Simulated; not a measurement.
# CH₅AlF₃N: a spread of methods and bases, part 2 of 2

Gaussian basis; the settings change from run to run. The steps go on from the part before.

## (6) r2SCANh/def2-mTZVPP

Options: high accuracy.

Contents of in.yaml:

```yaml
crystal:
  periodic: [false, false, false]
  atoms:
    - {symbol: C, position_ang: [-0.016884, -1.100681, 0.845500]}
    - {symbol: N, position_ang: [0.633127, -0.270144, -0.188982]}
    - {symbol: Al, position_ang: [-0.451842, 1.307510, -0.706057]}
    - {symbol: F, position_ang: [-1.826442, 0.564361, -1.261876]}
    - {symbol: F, position_ang: [0.525883, 2.012281, -1.842875]}
    - {symbol: F, position_ang: [-0.577840, 2.084127, 0.753994]}
    - {symbol: H, position_ang: [0.595363, -1.962206, 1.114938]}
    - {symbol: H, position_ang: [-0.979254, -1.438035, 0.463929]}
    - {symbol: H, position_ang: [-0.191357, -0.483467, 1.725353]}
    - {symbol: H, position_ang: [1.539473, 0.053496, 0.138163]}
    - {symbol: H, position_ang: [0.815172, -0.824243, -1.021488]}
basis:
  gaussian: {orbitals: def2-mTZVPP}
hamiltonian: {xc: {name: r2SCANh}}
accuracy: high
```

Started as:

```console
$ dft run in.yaml --threads 4 --pin off --events-out ev --progress --plain --max-ram 10444MiB
```

The program printed:

```text
Functional definition: r2SCANh
  name "r2SCANh"
  cite "Bursch, Neugebauer, Ehlert & Grimme, J. Chem. Phys. 156, 134105 (2022) doi:10.1063/5.0086040"
  cite "Furness, Kaplan, Ning, Perdew & Sun, J. Phys. Chem. Lett. 11, 8208 (2020) doi:10.1021/acs.jpclett.0c02405"
  cite "Furness, Kaplan, Ning, Perdew & Sun, J. Phys. Chem. Lett. 11, 9248 (2020) doi:10.1021/acs.jpclett.0c03077"
  parent r2scan
  parameter a = 0.1
  parameter k0 = 0.174
  parameter k1 = 0.065
  parameter a1 = 4.9479
  exchange = (1 - a)*r2scan_x(k0 = k0, k1 = k1, a1 = a1) + a*exact_x
  correlation = r2scan_c
3402 factors; integrals over basis functions are off by at most 6.0e-9 eV
mean field evaluation 1: about -17352.3550 eV, gradient 8.0e1 eV
mean field evaluation 2: about -17341.7676 eV, gradient 1.2e2 eV
mean field evaluation 4: about -17362.3252 eV, gradient 3.4e0 eV
mean field evaluation 8: about -17362.4359 eV, gradient 2.7e-1 eV
mean field evaluation 16: about -17362.4361 eV, gradient 1.9e-5 eV
mean field -17362.43607852 eV, -638.0577572038 hartree, gradient 8.1e-8 eV, S^2 0.000000; 0 other end points of the search recorded, 0 dependent functions left out
reference -17362.43607956 eV, -638.0577572421 hartree; 29, 29 occupied and 133, 133 virtual orbitals, 3402 factors
Total energy: -17362.43607956 eV, -638.0577572421 hartree
```

Wall time 11 s (4 threads of Arm Neoverse V1, shared host); peak memory 0.93 GiB.

## (7) HSE06/def2-mTZVPP

This run has unrestricted orbitals, D4 dispersion.

Changes to in.yaml since step 6:

```diff
@@ -16,3 +16,4 @@
   gaussian: {orbitals: def2-mTZVPP}
-hamiltonian: {xc: {name: r2SCANh}}
-accuracy: high
+magnetization: {spin_polarized: true, initial_magnetization: 0}
+hamiltonian: {xc: {name: HSE06}, dispersion: d4}
+output: {forces: true}
```

The command is unchanged.

The program printed:

```text
Functional definition: HSE06
  name "HSE06"
  cite "Heyd, Scuseria & Ernzerhof, J. Chem. Phys. 118, 8207 (2003) doi:10.1063/1.1564060"
  cite "Krukau, Vydrov, Izmaylov & Scuseria, J. Chem. Phys. 125, 224106 (2006) doi:10.1063/1.2404663"
  cite "Heyd & Scuseria, J. Chem. Phys. 120, 7274 (2004) doi:10.1063/1.1668634"
  cite "Ernzerhof & Perdew, J. Chem. Phys. 109, 3313 (1998) doi:10.1063/1.476928"
  cite "Perdew, Burke & Ernzerhof, Phys. Rev. Lett. 77, 3865 (1996) doi:10.1103/PhysRevLett.77.3865"
  parent pbe
  parameter a = 0.25
  parameter omega = 0.11/bohr
  # The whole range is PBE's own exchange, as in plane waves. The composition of these papers is wPBEh.
  exchange = pbe_x - a*pbe_x_sr(omega) + a*exact_x_sr(omega)
  correlation = pbe_c
1368 factors; their error is unknown
102 factors; integrals over basis functions are off by at most 2.6e-7 eV
mean field evaluation 1: about -17344.2455 eV, gradient 5.5e1 eV
mean field evaluation 2: about -17334.0998 eV, gradient 8.1e1 eV
mean field evaluation 4: about -17353.7008 eV, gradient 2.3e0 eV
mean field evaluation 8: about -17353.7250 eV, gradient 2.1e-2 eV
mean field evaluation 16: about -17353.7968 eV, gradient 4.3e-5 eV
mean field -17353.79683509 eV, -637.7402708634 hartree, gradient 4.3e-5 eV, S^2 0.000000; 0 other end points of the search recorded, 0 dependent functions left out
the calculation of the forces begins
reference -17353.79687871 eV, -637.7402724667 hartree; 29, 29 occupied and 133, 133 virtual orbitals, 1368 factors
Total energy: -17353.95309991 eV, -637.7460134897 hartree
Atom 0 at    -0.016884    -1.100681     0.845500 Å, force    -0.014774    -0.024624     0.027961 eV/Å
Atom 1 at     0.633127    -0.270144    -0.188982 Å, force    -0.014037     0.041000    -0.022435 eV/Å
Atom 2 at    -0.451842     1.307510    -0.706057 Å, force     0.035113    -0.078557     0.038084 eV/Å
Atom 3 at    -1.826442     0.564361    -1.261876 Å, force    -0.178573    -0.093153    -0.074214 eV/Å
Atom 4 at     0.525883     2.012281    -1.842875 Å, force     0.134823     0.092574    -0.153465 eV/Å
Atom 5 at    -0.577840     2.084127     0.753994 Å, force    -0.016645     0.103926     0.186856 eV/Å
Atom 6 at     0.595363    -1.962206     1.114938 Å, force     0.020352    -0.023225     0.004890 eV/Å
Atom 7 at    -0.979254    -1.438035     0.463929 Å, force    -0.030702    -0.011732    -0.015269 eV/Å
Atom 8 at    -0.191357    -0.483467     1.725353 Å, force    -0.003308     0.021621     0.028828 eV/Å
Atom 9 at     1.539473     0.053496     0.138163 Å, force     0.047152     0.002320     0.010877 eV/Å
Atom 10 at     0.815172    -0.824243    -1.021488 Å, force     0.020601    -0.030150    -0.032112 eV/Å
Dipole moment:     0.673260    -1.082801     0.399470 e Å
```

Wall time 4.5 s (4 threads of Arm Neoverse V1, shared host); peak memory 0.59 GiB.

Largest force 0.224 eV/Å, dipole 6.42 D, ⟨S²⟩ 0.000.

## (8) RPA/STO-3G

Changes to in.yaml since step 7:

```diff
@@ -15,5 +15,4 @@
 basis:
-  gaussian: {orbitals: def2-mTZVPP}
-magnetization: {spin_polarized: true, initial_magnetization: 0}
-hamiltonian: {xc: {name: HSE06}, dispersion: d4}
-output: {forces: true}
+  gaussian: {orbitals: STO-3G}
+hamiltonian: {xc: {name: HF}}
+correlation: {method: rpa}
```

Same command.

The program printed:

```text
Functional definition: HF
  name "HF"
  cite "Fock, Z. Phys. 61, 126 (1930) doi:10.1007/BF01340294"
  parent pbe
  exchange = exact_x
  correlation = 0
523 factors; integrals over basis functions are off by at most 7.9e-5 eV
mean field evaluation 1: about -17066.5806 eV, gradient 3.1e1 eV
mean field evaluation 2: about -17066.7315 eV, gradient 3.1e1 eV
mean field evaluation 4: about -17070.8700 eV, gradient 1.7e0 eV
mean field evaluation 8: about -17070.8838 eV, gradient 3.8e-2 eV
mean field -17070.88382941 eV, -627.3434096702 hartree, gradient 1.7e-6 eV, S^2 0.000000; 0 other end points of the search recorded, 0 dependent functions left out
10 core orbitals not correlated: weight in the atoms' cores, before any rotation towards them, 1.000 or more for the frozen orbitals, at most 0.000 for the correlated occupied ones
reference -17070.88382941 eV, -627.3434096702 hartree; 19, 19 occupied and 10, 10 virtual orbitals, 523 factors
Total energy: -17076.86377367 eV, -627.5631685683 hartree
```

Run time: 0.2 s. Hardware: 4 threads of Arm Neoverse V1, shared host.

## (9) rPW86-PBE/def2-mTZVPP

This run has finite nuclei, high accuracy.

Changes to in.yaml since step 8:

```diff
@@ -15,4 +15,4 @@
 basis:
-  gaussian: {orbitals: STO-3G}
-hamiltonian: {xc: {name: HF}}
-correlation: {method: rpa}
+  gaussian: {orbitals: def2-mTZVPP, nuclear_model: gaussian}
+hamiltonian: {xc: {name: rPW86-PBE}}
+accuracy: high
```

Launched as before.

The program printed:

```text
Functional definition: rPW86-PBE
  name "rPW86-PBE"
  cite "Murray, Lee & Langreth, J. Chem. Theory Comput. 5, 2754 (2009) doi:10.1021/ct900365q"
  cite "Perdew, Burke & Ernzerhof, Phys. Rev. Lett. 77, 3865 (1996) doi:10.1103/PhysRevLett.77.3865"
  parent pbe
  exchange = rpw86_x
  correlation = pbe_c
3405 factors; integrals over basis functions are off by at most 1.1e-8 eV
mean field evaluation 1: about -17379.1861 eV, gradient 9.7e1 eV
mean field evaluation 2: about -17340.8703 eV, gradient 1.8e2 eV
mean field evaluation 4: about -17394.0900 eV, gradient 9.4e0 eV
mean field evaluation 8: about -17394.2560 eV, gradient 7.9e-1 eV
mean field evaluation 16: about -17394.2571 eV, gradient 9.6e-6 eV
mean field -17394.25713750 eV, -639.2271595521 hartree, gradient 5.4e-8 eV, S^2 0.000000; 0 other end points of the search recorded, 0 dependent functions left out
reference -17394.25715290 eV, -639.2271601180 hartree; 29, 29 occupied and 133, 133 virtual orbitals, 3405 factors
Total energy: -17394.25715290 eV, -639.2271601180 hartree
```

Run time: 11 s. Hardware: 4 threads of Arm Neoverse V1, shared host; peak memory 0.84 GiB.

## (10) SPW92/def2-mTZVP

Changes to in.yaml since step 9:

```diff
@@ -15,4 +15,4 @@
 basis:
-  gaussian: {orbitals: def2-mTZVPP, nuclear_model: gaussian}
-hamiltonian: {xc: {name: rPW86-PBE}}
-accuracy: high
+  gaussian: {orbitals: def2-mTZVP}
+hamiltonian: {xc: {name: SPW92}}
+output: {forces: true}
```

Launched as before.

The program printed:

```text
Functional definition: SPW92
  name "SPW92"
  cite "Dirac, Proc. Camb. Phil. Soc. 26, 376 (1930) doi:10.1017/S0305004100016108"
  cite "Slater, Phys. Rev. 81, 385 (1951) doi:10.1103/PhysRev.81.385"
  cite "Perdew & Wang, Phys. Rev. B 45, 13244 (1992) doi:10.1103/PhysRevB.45.13244"
  exchange = slater_x
  correlation = pw_c
1202 factors; their error is unknown
mean field evaluation 1: about -17250.5127 eV, gradient 9.3e1 eV
mean field evaluation 2: about -17217.3058 eV, gradient 1.7e2 eV
mean field evaluation 4: about -17264.7708 eV, gradient 9.3e0 eV
mean field evaluation 8: about -17264.9348 eV, gradient 1.2e-1 eV
mean field evaluation 16: about -17264.8868 eV, gradient 3.3e-4 eV
mean field -17264.88684482 eV, -634.4728889866 hartree, gradient 4.6e-5 eV, S^2 0.000000; 0 other end points of the search recorded, 0 dependent functions left out
the calculation of the forces begins
reference -17264.88689017 eV, -634.4728906531 hartree; 29, 29 occupied and 103, 103 virtual orbitals, 1202 factors
Total energy: -17264.88689017 eV, -634.4728906531 hartree
Atom 0 at    -0.016884    -1.100681     0.845500 Å, force     0.258086     0.296808    -0.385781 eV/Å
Atom 1 at     0.633127    -0.270144    -0.188982 Å, force    -0.740503     0.182828     0.323800 eV/Å
Atom 2 at    -0.451842     1.307510    -0.706057 Å, force     0.073083    -0.125966     0.050241 eV/Å
Atom 3 at    -1.826442     0.564361    -1.261876 Å, force     0.000623    -0.057736     0.016022 eV/Å
Atom 4 at     0.525883     2.012281    -1.842875 Å, force     0.033861    -0.015701    -0.009313 eV/Å
Atom 5 at    -0.577840     2.084127     0.753994 Å, force     0.018010    -0.036898     0.043790 eV/Å
Atom 6 at     0.595363    -1.962206     1.114938 Å, force     0.164487    -0.267826     0.099968 eV/Å
Atom 7 at    -0.979254    -1.438035     0.463929 Å, force    -0.317821    -0.084463    -0.106935 eV/Å
Atom 8 at    -0.191357    -0.483467     1.725353 Å, force    -0.083092     0.200499     0.269457 eV/Å
Atom 9 at     1.539473     0.053496     0.138163 Å, force     0.505007     0.206865     0.183195 eV/Å
Atom 10 at     0.815172    -0.824243    -1.021488 Å, force     0.088260    -0.298411    -0.484444 eV/Å
Dipole moment:     0.694863    -1.095323     0.395462 e Å
```

Run time: 0.95 s. Hardware: 4 threads of Arm Neoverse V1, shared host.

Largest force 0.829 eV/Å, dipole 6.51 D.

## (11) The runs in one table

```
                level  charge  multiplicity  geometry  functions  energy (eV)    time
         HF/def2-TZVP       0             1   relaxed        222   -17304.819    12 s
  PBE0-DH/aug-cc-pVDZ       1             2   relaxed        187   -17336.895    30 s
       B97M-V/pcseg-2       0             3   relaxed        254   -17355.844    87 s
           HF/cc-pVTZ       0             1    shaken        254   -17322.266   4.9 s
  r2SCANh/def2-mTZVPP       0             1   relaxed        162   -17362.436    11 s
    HSE06/def2-mTZVPP       0             1   relaxed        162   -17353.953   4.5 s
           RPA/STO-3G       0             1   relaxed         39   -17076.864   0.2 s
rPW86-PBE/def2-mTZVPP       0             1   relaxed        162   -17394.257    11 s
     SPW92/def2-mTZVP       0             1   relaxed        132   -17264.887  0.95 s
```

## (12) Summary of results

This closing draws on all 2 parts.

```
                                         quantity                 value
                                             runs                     9
                                         quickest     RPA/STO-3G, 0.2 s
                                          slowest  B97M-V/pcseg-2, 87 s
spread of total energies, same state and geometry              317.4 eV
                  dipole, same state and geometry        6.42 to 6.59 D
```

**Reading.** B97M-V/pcseg-2 took 433 times as long as RPA/STO-3G. The jobs differ in tasks and options as well as level. The totals spread over 317 eV; they can't be compared across methods or bases. At the PBE0-D4/def2-TZVP geometry and in the same state, runs without warnings or point charges leave forces up to 0.83 eV/Å (SPW92/def2-mTZVP), against 4.1 eV/Å where the atoms were moved. At that geometry and state the dipole changes by 3 % between the lowest and highest value.
